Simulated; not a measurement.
# Ba²⁺ in [Xe]: an all-electron calculation

Wanted: eigenvalues, radial structure and energy terms of the barium ion Ba2+.

The numbers are computed with a radial shooting solver on a logarithmic mesh, Libxc functionals (scalar-relativistic Kohn-Sham, PBE, spin-polarised, spherical densities, finite nucleus), except any that are marked as measured or tabulated.

**1. Starting point**

```
element            : barium (Z = 56)
charge             : +2
electrons          : 54
configuration      : [Xe]
nuclear rms radius : 4.8378 fm
```

Outer shells as boxes (Hund's rule):

Ba²⁺
```
[Kr] core
4d [↑↓][↑↓][↑↓][↑↓][↑↓]
5s [↑↓]
5p [↑↓][↑↓][↑↓]
```

**2. The run**

Settings of this run:

```text
Z 56
configuration [Xe]
relativity scalar-relativistic
functional pbe,pbe
spin polarised
nucleus finite rms 4.8378 fm
c 137.035999084
```

**Question.** What will this run give?

As calculated:

```
                        quantity                   value
                    total energy      -8134.6672 hartree
exchange-correlation share of it                  2.42 %
                            −T/E                  1.0556
          highest occupied level          5p, -30.908 eV
    most extended occupied level  5p up, <r> = 1.89 bohr
 radius at density 0.001 e/bohr³               3.74 bohr
    maxima of the radial density                       4
         ionisation energy, NIST        35.844 (exp.) eV
```

What this shows: 5 principal shells are occupied and 4 maxima appear in the radial density; where shells overlap, one shows as a shoulder or not at all. −T/E is 1.056: with relativity the kinetic term as defined here no longer equals −E. The top level binds by 30.908 eV, 86 % of the NIST ionisation energy of 35.844 eV; the potential of a semilocal functional falls off too fast, so its top eigenvalue is too shallow. 

**Sources of the measured values.**

NIST reports: ionisation energy of Ba²⁺ 35.8438 eV.

The run behind this took 0.22 s on one thread (processor not recorded).
